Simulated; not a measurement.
# Hf3NbO2: one candidate of a structure search, part 3 of 4

Where does this trial cell of Hf3NbO2 go when cell and atoms are let free?

DFT PBE, scalar-relativistic, plane waves, PAW.

**4. Relaxation on the finer mesh**

The end of the coarse run is made exact in the group found at a tolerance of 0.06 Å and reduced to its primitive cell.

Input file input.yaml:

```yaml
crystal:
  lattice:
    - [2.8577405657, 0.0, 0.0]
    - [0.0, 2.8577405657, 0.0]
    - [0.0, 0.0, 10.8446419534]
  atoms:
    - { symbol: Hf, position: [0.5, 0.5, 0.2166163214] }
    - { symbol: Hf, position: [0.5, 0.5, 0.5] }
    - { symbol: Hf, position: [0.5, 0.5, 0.7833836786] }
    - { symbol: Nb, position: [0.0, 0.0, 0.0] }
    - { symbol: O, position: [0.0, 0.0, 0.3836105356] }
    - { symbol: O, position: [0.0, 0.0, 0.6163894644] }
basis:
  ecutwfc: 420
kpoints:
  mp_grid: { grid: [14, 14, 4] }
hamiltonian:
  xc: pbe
scf:
  occupations: { method: gaussian, width: 0.1 }
output:
  forces: true
  stress: true
  eigenvalues: true
  write_density: true
  write_potential: true
  elf: true
  volumetric_format: npy
relax:
  adjacent_minimum: "off"
  f_tol: 0.01
  max_steps: 80
  cell: { stress_tol: 0.05 }
```

On the command line:

```sh
$ dft run input.yaml --threads 1 --pin off --max-ram 2560MiB --backend cpu --events-out ev --progress --plain --runs-dir out
```

Output:

```text
Warning: RAYON_NUM_THREADS=1 ignored (pool sized by the plan → 1); use --threads N
[... 10 set-up lines as earlier in the session ...]
Crystal: 6 atoms, lattice volume = 88.565 Å³
Basis set: ecut = 420 eV, 1745 PW (Γ), exchange–correlation on 40×40×150 points (8 copies of the dense FFT grid, shifted against one another)
Bands: 62, of which v1, the nominal top of the filled ones, is band 52 counted from 1 (51 counted from 0)
[... 1 set-up line as earlier in the session ...]
Space group: P4/mmm (ITA 123), of the structure as read, at distance tolerance 4.5e-5 Å
k-points: 108 of 784
[... 10 set-up lines as earlier in the session ...]
SCF iter   1: F=—  HF=-52852.240769 eV  |F-HF|=—  |Δ(HF+E_count)|=         —  Δρ=1.18e-2  dr2=1.52e0  ethr=1.77e-3  ⟨swp⟩=5.1  Hψ=20334  notcnv=0  defer=4
preconditioner: auto → Kerker (q_TF=auto, 2.798 Å⁻¹)  [metal: Δε(μ)=0.002 eV  Ē_g=17.494 eV  σ=0.100 eV  W_gap=0.01  n_scr=28 (ndim 8)  ℏωp=38.5 eV  f_vac=0.000  D(μ)=5.42/eV (n_scr^D=66)]
SCF iter   2: F=—  HF=-52852.202225 eV  |F-HF|=—  |Δ(HF+E_count)|=   3.85e-2  Δρ=6.41e-3  dr2=5.47e-1  ethr=1.48e-3  ⟨swp⟩=1.0  Hψ=7776  notcnv=0  defer=6
SCF iter   3: F=—  HF=-52852.181812 eV  |F-HF|=—  |Δ(HF+E_count)|=   2.04e-2  Δρ=2.04e-3  dr2=2.51e-2  ethr=5.31e-4  ⟨swp⟩=1.2  Hψ=6376  notcnv=0  defer=10
SCF iter   4: F=—  HF=-52852.179519 eV  |F-HF|=—  |Δ(HF+E_count)|=   2.29e-3  Δρ=1.48e-3  dr2=2.76e-3  ethr=2.43e-5  ⟨swp⟩=2.0  Hψ=10645  notcnv=0  defer=13
SCF iter   5: F=—  HF=-52852.178660 eV  |F-HF|=—  |Δ(HF+E_count)|=   8.58e-4  Δρ=4.38e-4  dr2=1.35e-4  ethr=2.68e-6  ⟨swp⟩=2.0  Hψ=11241  notcnv=0  defer=13
SCF iter   6: F=—  HF=-52852.178635 eV  |F-HF|=—  |Δ(HF+E_count)|=   2.55e-5  Δρ=1.00e-4  dr2=2.68e-5  ethr=1.31e-7  ⟨swp⟩=2.0  Hψ=11804  notcnv=0  defer=15
SCF iter   7: F=—  HF=-52852.178620 eV  |F-HF|=—  |Δ(HF+E_count)|=   1.49e-5  Δρ=5.79e-5  dr2=2.21e-6  ethr=2.60e-8  ⟨swp⟩=2.0  Hψ=12160  notcnv=0  defer=283
SCF iter   8: F=—  HF=-52852.178617 eV  |F-HF|=—  |Δ(HF+E_count)|=   2.48e-6  Δρ=2.62e-5  dr2=5.37e-7  ethr=2.14e-9  ⟨swp⟩=2.7  Hψ=12218  notcnv=0  defer=283
SCF iter   9: F=-52852.178617 eV  HF=-52852.178617 eV  |F-HF|=4.09e-8  |Δ(HF+E_count)|=   4.67e-7  Δρ=8.04e-6  dr2=6.44e-8  ethr=9.71e-11  ⟨swp⟩=11.1  Hψ=51694  notcnv=0
SCF 1 converged in 9 iterations: F = -52852.178617 eV  dr2 = 6.44e-8
relax step   1: F+E_penalty+E_count = -52852.17861693 eV  Δ(F+E_penalty+E_count) = +0.000e0 eV  max|allowed force component| = 1.464e-1 eV/Å  Δτ_max = 0.0000 Å  P = -0.190 GPa  Ω = 88.565 Å³  (9 SCF iters, dr2 threshold 1.00e-7 eV, accepted)
Crystal: 6 atoms, lattice volume = 88.921 Å³
[... 2 set-up lines as earlier in the session ...]
SCF iter   1: F=—  HF=-52852.370075 eV  |F-HF|=—  |Δ(HF+E_count)|=         —  Δρ=2.13e-2  dr2=4.81e0  ethr=3.10e-3  ⟨swp⟩=7.9  Hψ=17040  notcnv=0  defer=11
preconditioner: auto → Kerker (q_TF=auto, 2.796 Å⁻¹)  [metal: Δε(μ)=0.002 eV  Ē_g=17.551 eV  σ=0.100 eV  W_gap=0.01  n_scr=28 (ndim 8)  ℏωp=38.4 eV  f_vac=0.000  D(μ)=5.09/eV (n_scr^D=58)]
SCF iter   2: F=—  HF=-52852.238122 eV  |F-HF|=—  |Δ(HF+E_count)|=   1.32e-1  Δρ=1.16e-2  dr2=1.80e0  ethr=3.10e-3  ⟨swp⟩=1.0  Hψ=7776  notcnv=0  defer=18
SCF iter   3: F=—  HF=-52852.164494 eV  |F-HF|=—  |Δ(HF+E_count)|=   7.36e-2  Δρ=3.44e-3  dr2=1.69e-2  ethr=1.74e-3  ⟨swp⟩=2.0  Hψ=7103  notcnv=0  defer=93
SCF iter   4: F=—  HF=-52852.163156 eV  |F-HF|=—  |Δ(HF+E_count)|=   1.34e-3  Δρ=2.12e-3  dr2=6.37e-3  ethr=1.64e-5  ⟨swp⟩=2.1  Hψ=12588  notcnv=0  defer=342
SCF iter   5: F=—  HF=-52852.159282 eV  |F-HF|=—  |Δ(HF+E_count)|=   3.87e-3  Δρ=7.46e-4  dr2=3.23e-3  ethr=6.18e-6  ⟨swp⟩=2.0  Hψ=11845  notcnv=0  defer=342
SCF iter   6: F=—  HF=-52852.159126 eV  |F-HF|=—  |Δ(HF+E_count)|=   1.56e-4  Δρ=3.82e-4  dr2=3.30e-4  ethr=3.14e-6  ⟨swp⟩=1.5  Hψ=6396  notcnv=0  defer=342
SCF iter   7: F=—  HF=-52852.159048 eV  |F-HF|=—  |Δ(HF+E_count)|=   7.83e-5  Δρ=1.01e-4  dr2=8.04e-6  ethr=3.21e-7  ⟨swp⟩=2.2  Hψ=8727  notcnv=0  defer=343
SCF iter   8: F=—  HF=-52852.159046 eV  |F-HF|=—  |Δ(HF+E_count)|=   1.87e-6  Δρ=4.22e-5  dr2=2.04e-6  ethr=7.80e-9  ⟨swp⟩=2.5  Hψ=12045  notcnv=0  defer=343
SCF iter   9: F=-52852.159043 eV  HF=-52852.159043 eV  |F-HF|=1.34e-7  |Δ(HF+E_count)|=   2.86e-6  Δρ=1.57e-5  dr2=2.25e-7  ethr=5.83e-10  ⟨swp⟩=14.8  Hψ=62451  notcnv=0
SCF 2 converged in 9 iterations: F = -52852.159043 eV  dr2 = 2.25e-7
relax step   2: F+E_penalty+E_count = -52852.15904329 eV  Δ(F+E_penalty+E_count) = +1.957e-2 eV  max|allowed force component| = 3.735e-1 eV/Å  Δτ_max = 0.0650 Å  P = -1.259 GPa  Ω = 88.921 Å³  energy of the carried Pulay correction = -6.850e-4 eV  (9 SCF iters, dr2 threshold 6.00e-7 eV, rejected (line search))
Crystal: 6 atoms, lattice volume = 88.295 Å³
iter 1 solved again at ethr=2.44e-3 eV; its pass at ethr=3.10e-3 eV (dr2=2.52e0 eV) is discarded
SCF iter   1: F=—  HF=-52852.294252 eV  |F-HF|=—  |Δ(HF+E_count)|=         —  Δρ=1.51e-2  dr2=2.52e0  ethr=2.44e-3  ⟨swp⟩=1.2  Hψ=23592  notcnv=0
preconditioner: auto → Kerker (q_TF=auto, 2.799 Å⁻¹)  [metal: Δε(μ)=0.008 eV  Ē_g=17.451 eV  σ=0.100 eV  W_gap=0.05  n_scr=28 (ndim 8)  ℏωp=38.5 eV  f_vac=0.000  D(μ)=5.19/eV (n_scr^D=58)]
SCF iter   2: F=—  HF=-52852.226297 eV  |F-HF|=—  |Δ(HF+E_count)|=   6.80e-2  Δρ=8.37e-3  dr2=9.75e-1  ethr=2.44e-3  ⟨swp⟩=1.0  Hψ=6696  notcnv=0
SCF iter   3: F=—  HF=-52852.184891 eV  |F-HF|=—  |Δ(HF+E_count)|=   4.14e-2  Δρ=2.45e-3  dr2=1.08e-2  ethr=9.47e-4  ⟨swp⟩=2.2  Hψ=7860  notcnv=0  defer=3
SCF iter   4: F=—  HF=-52852.184509 eV  |F-HF|=—  |Δ(HF+E_count)|=   3.82e-4  Δρ=1.55e-3  dr2=3.34e-3  ethr=1.05e-5  ⟨swp⟩=2.0  Hψ=11720  notcnv=0  defer=7
SCF iter   5: F=—  HF=-52852.182254 eV  |F-HF|=—  |Δ(HF+E_count)|=   2.25e-3  Δρ=5.04e-4  dr2=1.20e-3  ethr=3.24e-6  ⟨swp⟩=2.1  Hψ=11855  notcnv=0  defer=7
SCF iter   6: F=—  HF=-52852.182193 eV  |F-HF|=—  |Δ(HF+E_count)|=   6.08e-5  Δρ=2.47e-4  dr2=1.59e-4  ethr=1.16e-6  ⟨swp⟩=2.0  Hψ=9244  notcnv=0  defer=7
SCF iter   7: F=—  HF=-52852.182188 eV  |F-HF|=—  |Δ(HF+E_count)|=   5.72e-6  Δρ=7.47e-5  dr2=4.02e-6  ethr=1.54e-7  ⟨swp⟩=2.1  Hψ=9788  notcnv=0  defer=7
SCF iter   8: F=—  HF=-52852.182146 eV  |F-HF|=—  |Δ(HF+E_count)|=   4.13e-5  Δρ=3.01e-5  dr2=1.08e-6  ethr=3.90e-9  ⟨swp⟩=2.6  Hψ=12212  notcnv=0  defer=7
SCF iter   9: F=—  HF=-52852.182146 eV  |F-HF|=—  |Δ(HF+E_count)|=   5.26e-7  Δρ=1.11e-5  dr2=1.41e-7  ethr=1.05e-9  ⟨swp⟩=2.1  Hψ=10856  notcnv=0  defer=7
SCF iter  10: F=—  HF=-52852.182146 eV  |F-HF|=—  |Δ(HF+E_count)|=   1.22e-8  Δρ=3.30e-6  dr2=8.00e-9  ethr=1.37e-10  ⟨swp⟩=2.1  Hψ=11066  notcnv=0  defer=7
SCF iter  11: F=—  HF=-52852.182146 eV  |F-HF|=—  |Δ(HF+E_count)|=  2.55e-10  Δρ=9.75e-7  dr2=7.04e-10  ethr=7.77e-12  ⟨swp⟩=2.0  Hψ=11850  notcnv=0  defer=7
SCF iter  12: F=—  HF=-52852.182146 eV  |F-HF|=—  |Δ(HF+E_count)|=  8.73e-11  Δρ=3.10e-7  dr2=9.25e-11  ethr=1.00e-12  ⟨swp⟩=2.0  Hψ=11622  notcnv=0  defer=7
SCF iter  13: F=-52852.182146 eV  HF=-52852.182146 eV  |F-HF|=0.00e0  |Δ(HF+E_count)|=  7.28e-12  Δρ=6.69e-8  dr2=8.73e-12  ethr=1.00e-12  ⟨swp⟩=9.9  Hψ=35454  notcnv=0
SCF 3 converged in 13 iterations: F = -52852.182146 eV  dr2 = 8.73e-12
relax step   3: F+E_penalty+E_count = -52852.18214576 eV  Δ(F+E_penalty+E_count) = -3.529e-3 eV  max|allowed force component| = 1.100e-2 eV/Å  Δτ_max = 0.0196 Å  P = +0.079 GPa  Ω = 88.295 Å³  energy of the carried Pulay correction = +5.210e-4 eV  (13 SCF iters, accepted)
Crystal: 6 atoms, lattice volume = 88.328 Å³
Basis set: ecut = 420 eV, 1729 PW (Γ), exchange–correlation on 40×40×150 points (8 copies of the dense FFT grid, shifted against one another)
iter 1 solved again at ethr=2.74e-6 eV; its pass at ethr=3.10e-3 eV (dr2=2.82e-3 eV) is discarded
SCF iter   1: F=—  HF=-52852.182283 eV  |F-HF|=—  |Δ(HF+E_count)|=         —  Δρ=5.88e-4  dr2=2.85e-3  ethr=2.74e-6  ⟨swp⟩=1.0  Hψ=22088  notcnv=0
preconditioner: auto → Kerker (q_TF=auto, 2.799 Å⁻¹)  [metal: Δε(μ)=0.002 eV  Ē_g=17.486 eV  σ=0.100 eV  W_gap=0.01  n_scr=28 (ndim 8)  ℏωp=38.5 eV  f_vac=0.000  D(μ)=5.54/eV (n_scr^D=66)]
SCF iter   2: F=—  HF=-52852.182199 eV  |F-HF|=—  |Δ(HF+E_count)|=   8.38e-5  Δρ=2.84e-4  dr2=9.40e-4  ethr=2.74e-6  ⟨swp⟩=1.0  Hψ=6696  notcnv=0
SCF iter   3: F=—  HF=-52852.182160 eV  |F-HF|=—  |Δ(HF+E_count)|=   3.95e-5  Δρ=7.89e-5  dr2=3.44e-5  ethr=9.13e-7  ⟨swp⟩=1.0  Hψ=6696  notcnv=0
SCF iter   4: F=—  HF=-52852.182121 eV  |F-HF|=—  |Δ(HF+E_count)|=   3.87e-5  Δρ=5.91e-5  dr2=5.48e-6  ethr=3.34e-8  ⟨swp⟩=2.0  Hψ=9578  notcnv=0
SCF iter   5: F=—  HF=-52852.182119 eV  |F-HF|=—  |Δ(HF+E_count)|=   1.46e-6  Δρ=1.67e-5  dr2=3.20e-7  ethr=5.32e-9  ⟨swp⟩=2.0  Hψ=11535  notcnv=0
SCF iter   6: F=-52852.182119 eV  HF=-52852.182119 eV  |F-HF|=2.92e-8  |Δ(HF+E_count)|=   2.14e-8  Δρ=5.18e-6  dr2=2.68e-8  ethr=4.12e-11  ⟨swp⟩=8.9  Hψ=45001  notcnv=0
SCF 4 converged in 6 iterations: F = -52852.182119 eV  dr2 = 2.68e-8
  Residual-converged pass: ⟨swp⟩=1.0  Hψ=7129  notcnv=0  max |occ|·‖R‖ = 7.1e-9 eV (tolerance 1.0e-8 eV)  dr2=2.68e-8  dr2_onsite=3.64e-8  max |Δocc| = 1.3e-10
relax step   4: F+E_penalty+E_count = -52852.18211944 eV  Δ(F+E_penalty+E_count) = +2.631e-5 eV  max|allowed force component| = 9.278e-3 eV/Å  Δτ_max = 0.0006 Å  P = +0.005 GPa  Ω = 88.328 Å³  energy of the carried Pulay correction = +4.563e-4 eV  (6 SCF iters, dr2 threshold 4.24e-8 eV, accepted)
[... 1 set-up line as earlier in the session ...]
iter 1 solved again at ethr=2.70e-8 eV; its pass at ethr=3.10e-3 eV (dr2=2.78e-5 eV) is discarded
SCF iter   1: F=—  HF=-52852.181673 eV  |F-HF|=—  |Δ(HF+E_count)|=         —  Δρ=1.89e-5  dr2=7.62e-8  ethr=2.70e-8  ⟨swp⟩=3.2  Hψ=39416  notcnv=0
preconditioner: auto → Kerker (q_TF=auto, 2.799 Å⁻¹)  [metal: Δε(μ)=0.002 eV  Ē_g=17.486 eV  σ=0.100 eV  W_gap=0.01  n_scr=28 (ndim 8)  ℏωp=38.5 eV  f_vac=0.000  D(μ)=5.53/eV (n_scr^D=66)]
SCF iter   2: F=—  HF=-52852.181632 eV  |F-HF|=—  |Δ(HF+E_count)|=   4.16e-5  Δρ=8.98e-6  dr2=2.53e-8  ethr=7.40e-11  ⟨swp⟩=2.4  Hψ=13121  notcnv=0
SCF iter   3: F=—  HF=-52852.181632 eV  |F-HF|=—  |Δ(HF+E_count)|=   1.54e-8  Δρ=2.56e-6  dr2=9.25e-9  ethr=2.45e-11  ⟨swp⟩=2.0  Hψ=10308  notcnv=0
SCF iter   4: F=—  HF=-52852.181632 eV  |F-HF|=—  |Δ(HF+E_count)|=  5.09e-11  Δρ=1.05e-6  dr2=4.59e-9  ethr=8.98e-12  ⟨swp⟩=2.0  Hψ=9922  notcnv=0
SCF iter   5: F=—  HF=-52852.181632 eV  |F-HF|=—  |Δ(HF+E_count)|=  4.51e-10  Δρ=6.00e-7  dr2=8.94e-10  ethr=4.45e-12  ⟨swp⟩=2.4  Hψ=10749  notcnv=0
SCF iter   6: F=-52852.181632 eV  HF=-52852.181632 eV  |F-HF|=4.37e-11  |Δ(HF+E_count)|=    0.00e0  Δρ=1.55e-7  dr2=4.28e-11  ethr=1.00e-12  ⟨swp⟩=5.5  Hψ=35631  notcnv=0
SCF 5 converged in 6 iterations: F = -52852.181632 eV  dr2 = 4.28e-11
relax step   5: F+E_penalty+E_count = -52852.18163168 eV  Δ(F+E_penalty+E_count) = +4.878e-4 eV  max|allowed force component| = 9.254e-3 eV/Å  Δτ_max = 0.0000 Å  P = -0.005 GPa  Ω = 88.328 Å³  stress off target by 4.66e-2 GPa  SCF on the basis re-selected at this cell (its energy is not comparable with the rows above)  (6 SCF iters)
basis re-selected at this cell: Δ(F+E_penalty+E_count) = +4.878e-4 eV, ΔP = -0.010 GPa vs the last step (what re-selecting the basis moved, of the pressure what is left beyond the Pulay correction that the steps carried, after the strain that the cell walked since its last selection, with what the two solves' SCF thresholds leave and, on support functions, any second-order correction that the steps lacked; it is no measure of the basis error at this ecutwfc). This SCF's stress stands 4.66e-2 GPa from its target on what of the cell is left free (relax.cell.stress_tol is 5.00e-2 GPa) and its largest allowed force component is 9.25e-3 eV/Å (relax.f_tol is 1.00e-2 eV/Å): within both
SCF converged after 6 iterations
Free energy (F): -52852.181632 eV
Harris-Foulkes:  -52852.181632 eV  (|F-HF|=4.37e-11)
Internal energy: -52852.153977 eV  (E = F + TS)
E sigma→0 (E₀):  -52852.167804 eV
Entropy (-TS):   -0.027655 eV (-4.609 meV/atom)
Fermi energy:    20.853935 eV
--- Per-component energies (eV) ---
  E_band       = 246.309811
  E_kinetic    = 2025.732361
  E_local      = -17580.925824  (includes V_loc(G=0)·N_el)
  E_nonlocal   = -3517.668553
  E_hartree    = 8216.125223
  E_xc         = -1226.248910
  E_vxc        = -1204.256575  (∫ρ·V_xc dr)
  E_paw        = -24171.075109  (= ΣΔE_a)
  E_vpaw       = 4091.173160  (= ΣTr[D̂ρ^β])
  E_aug_tail   = 0.004769  (compensation charges beyond the density's cutoff)
  E_ewald      = -16598.097936
  E_smearing   = -0.027655  (= −TS)
  E_closure    = 0.000000  (closes the sum)
  Σ components = -52852.181632   (vs F -52852.181632, Δ=0.00e0)
--- Forces (eV/Å), atoms counted from 1 ---
  atom   1  Hf     0.00000000     0.00000000    -0.00076281
  atom   2  Hf     0.00000000     0.00000000     0.00000000
  atom   3  Hf     0.00000000     0.00000000     0.00076281
  atom   4  Nb    -0.00000000    -0.00000000     0.00000000
  atom   5  O      0.00000000     0.00000000    -0.00925429
  atom   6  O      0.00000000     0.00000000     0.00925429
  max |Σ_I F_I| component: 2.51e-29 eV/Å
--- Stress (GPa, compression-positive) ---
       -0.030980       0.000000       0.000000
        0.000000      -0.030980       0.000000
        0.000000       0.000000       0.046597
  P = ⅓ Tr σ = -0.0051 GPa (-0.051 kbar)
--- Band table (eV; the first three rows and the last of 108) ---
  k-point 0: bands = ["-41.8243", "-41.0754", "-41.0753", "-33.6450", "-10.8388", "-10.0885", "-10.0385", "-10.0385", "-9.9131", "-9.4144", "-9.3292", "-9.3292", "-9.2432", "-9.2432", "-9.1617", "-9.1617", "0.0120", "1.1074", "8.2652", "8.2980", "8.3031", "8.3031", "8.3045", "8.3623", "8.3623", "8.9757", "8.9766", "8.9823", "8.9881", "9.0110", "9.0110", "9.0113", "9.0113", "9.0285", "9.0286", "9.0705", "9.0705", "9.0717", "9.0717", "12.3281", "14.5951", "15.4951", "15.9456", "15.9456", "16.4439", "16.4439", "17.3085", "18.1312", "18.3483", "18.4354", "19.2328", "19.9458", "20.2551", "21.0630", "22.1672", "22.8230", "22.8230", "23.4085", "25.1490", "25.2034", "25.3041", "25.3041"]
  k-point 1: bands = ["-41.8243", "-41.0755", "-41.0752", "-33.6450", "-10.8355", "-10.1270", "-10.0385", "-10.0385", "-9.8664", "-9.4261", "-9.3294", "-9.3294", "-9.2429", "-9.2429", "-9.1619", "-9.1619", "0.0125", "1.1069", "8.2652", "8.2979", "8.3031", "8.3031", "8.3045", "8.3623", "8.3623", "8.9758", "8.9766", "8.9830", "8.9873", "9.0110", "9.0110", "9.0113", "9.0113", "9.0285", "9.0286", "9.0707", "9.0707", "9.0715", "9.0715", "12.3652", "14.3237", "15.9113", "15.9458", "15.9458", "16.4436", "16.4436", "17.2134", "18.1610", "18.2240", "18.3823", "19.2790", "19.9150", "19.9218", "21.4931", "22.4530", "22.8209", "22.8209", "23.3215", "24.7250", "25.2035", "25.3188", "25.3188"]
  k-point 2: bands = ["-41.8243", "-41.0756", "-41.0752", "-33.6450", "-10.8320", "-10.1557", "-10.0385", "-10.0385", "-9.8282", "-9.4390", "-9.3296", "-9.3296", "-9.2425", "-9.2425", "-9.1621", "-9.1621", "0.0129", "1.1064", "8.2652", "8.2978", "8.3031", "8.3031", "8.3045", "8.3623", "8.3623", "8.9759", "8.9765", "8.9841", "8.9862", "9.0110", "9.0110", "9.0113", "9.0113", "9.0285", "9.0286", "9.0710", "9.0710", "9.0712", "9.0712", "12.4059", "14.1313", "15.9463", "15.9463", "16.3719", "16.4432", "16.4432", "16.9742", "18.1240", "18.2134", "18.3088", "19.3259", "19.6957", "19.8950", "21.8007", "22.8189", "22.8189", "22.8953", "23.2172", "24.1762", "25.2036", "25.3336", "25.3336"]
  k-point 107: bands = ["-41.6694", "-40.9249", "-40.9247", "-33.4319", "-11.0116", "-11.0116", "-10.4385", "-10.2810", "-10.2810", "-10.1863", "-10.1863", "-9.9619", "-9.9619", "-9.6342", "-9.5804", "-9.4693", "0.8508", "1.5859", "8.2767", "8.2767", "8.3214", "8.3443", "8.3443", "8.3488", "8.3586", "8.9791", "8.9791", "8.9800", "8.9800", "8.9822", "8.9860", "9.0435", "9.0447", "9.0472", "9.0472", "9.0474", "9.0474", "9.0676", "9.0676", "13.0884", "13.0884", "13.4328", "14.2925", "14.2925", "15.7498", "17.3460", "18.8524", "18.8524", "18.9651", "19.1283", "20.1755", "21.3254", "21.3254", "23.8310", "24.3125", "24.3125", "24.5300", "25.1909", "25.3881", "25.3881", "25.8155", "27.0653"]
--- Relaxed structure (4 steps of the walk, 3 accepted, 1 SCFs on fresh bases) ---
  F+E_penalty+E_count = -52852.18163168 eV   max|allowed force component| = 9.254e-3 eV/Å   (the final SCF, on the basis selected at the relaxed cell)
  cell:  # Å, volume = 88.3281 Å³
    - [2.855128776964463, 3.086855889953909e-35, 0.0]
    - [3.086855889953909e-35, 2.855128776964463, 0.0]
    - [0.0, 0.0, 10.83546140225086]
  atoms:
    - { symbol: Hf, position: [0.5, 0.5, 0.21843175193298003] }
    - { symbol: Hf, position: [0.5, 0.5, 0.5] }
    - { symbol: Hf, position: [0.5, 0.5, 0.78156824806702] }
    - { symbol: Nb, position: [-3.966385307881359e-35, 6.230384001318064e-36, -1.6662639749416938e-21] }
    - { symbol: O, position: [1.0881234030470986e-35, -2.9835641696452704e-36, 0.3835186602534932] }
    - { symbol: O, position: [1.0881234030470986e-35, -4.8263538038379374e-36, 0.6164813397465069] }
```

It took 3 min on 1 thread of Arm Neoverse V2, shared host; peak memory 0.69 GiB.

Step by step:

```csv
step,E - E(step 1) (eV/cell),largest force component (eV/Å),pressure (GPa),volume (Å³)
1,0.0000,0.1464,-0.19,88.56
2,0.0196,0.3735,-1.26,88.92
3,-0.0035,0.0110,0.08,88.29
4,-0.0035,0.0093,0.00,88.33
5,-0.0030,0.0093,-0.01,88.33
```

Step 1 is the start. Step 5 repeats the geometry before it on a plane-wave basis chosen anew for that cell, so its energy need not be comparable with the rows above. Step 2 was tried and not accepted.

|  | before | after | change |
| --- | --- | --- | --- |
| a (Å) | 2.858 | 2.855 | -0.1 % |
| b (Å) | 2.858 | 2.855 | -0.1 % |
| c (Å) | 10.845 | 10.835 | -0.1 % |
| volume (Å³/atom) | 14.76 | 14.72 | -0.3 % |
| shortest distance (Å) | 2.383 | 2.381 | -0.1 % |
| space group (0.01 Å) | P4/mmm | P4/mmm | same |

Forces and stress were held to the start's 16 operations: a distortion of lower symmetry was not tested.

Density in a lattice plane of the grid's cell (edges 2.86 and 10.84 Å, at 0.000 of the third edge), which holds Nb and O.

Values in e/Å³, 12 rows by 6 columns:
```
1.06 0.61 0.28 0.24 0.28 0.61
0.20 0.21 0.25 0.28 0.25 0.21
0.14 0.15 0.19 0.23 0.19 0.15
2.63 1.14 0.24 0.12 0.24 1.14
4.91 2.06 0.35 0.17 0.35 2.06
0.22 0.21 0.24 0.30 0.24 0.21
4.91 2.06 0.35 0.17 0.35 2.06
2.63 1.14 0.24 0.12 0.24 1.14
0.14 0.15 0.19 0.23 0.19 0.15
0.20 0.21 0.25 0.28 0.25 0.21
1.06 0.61 0.28 0.24 0.28 0.61
4.29 4.48 0.83 0.31 0.83 4.48
```
Columns run along the first of these edges and rows up along the second, over one cell in 6 and 12 even steps from the bottom left corner. Atoms in the plane (fractional): Nb at (1.00, 1.00), O at (0.00, 0.38), O at (0.00, 0.62).

ELF in the same plane.

Ten even steps from ' ' (0.06) to '@' (0.81):
```
@@%%::==::%%
::::==**==::
************
##++======++
......::....
##++..  ..++
%%@@++  ++@@
==@@**  **@@
%%##::..::##
    ::--::  
%%##::..::##
==@@**  **@@
%%@@++  ++@@
##++..  ..++
......::....
##++======++
************
::::==**==::
@@%%::==::%%
  %%++::++%%
```
Columns run along the first of these edges and rows up along the second, over one cell in 6 and 20 even steps from the bottom left corner. Atoms in the plane (fractional): Nb at (1.00, 1.00), O at (0.00, 0.38), O at (0.00, 0.62).

Both are smooth fields of the valence electrons: close to the nuclei they are not physical.

The highest ELF values outside the cores: 0.83 in the shell around O, 0.6 Å from O; 0.67 between the atoms, 2.0 Å from Nb.

(Continued in part 4 of 4.)
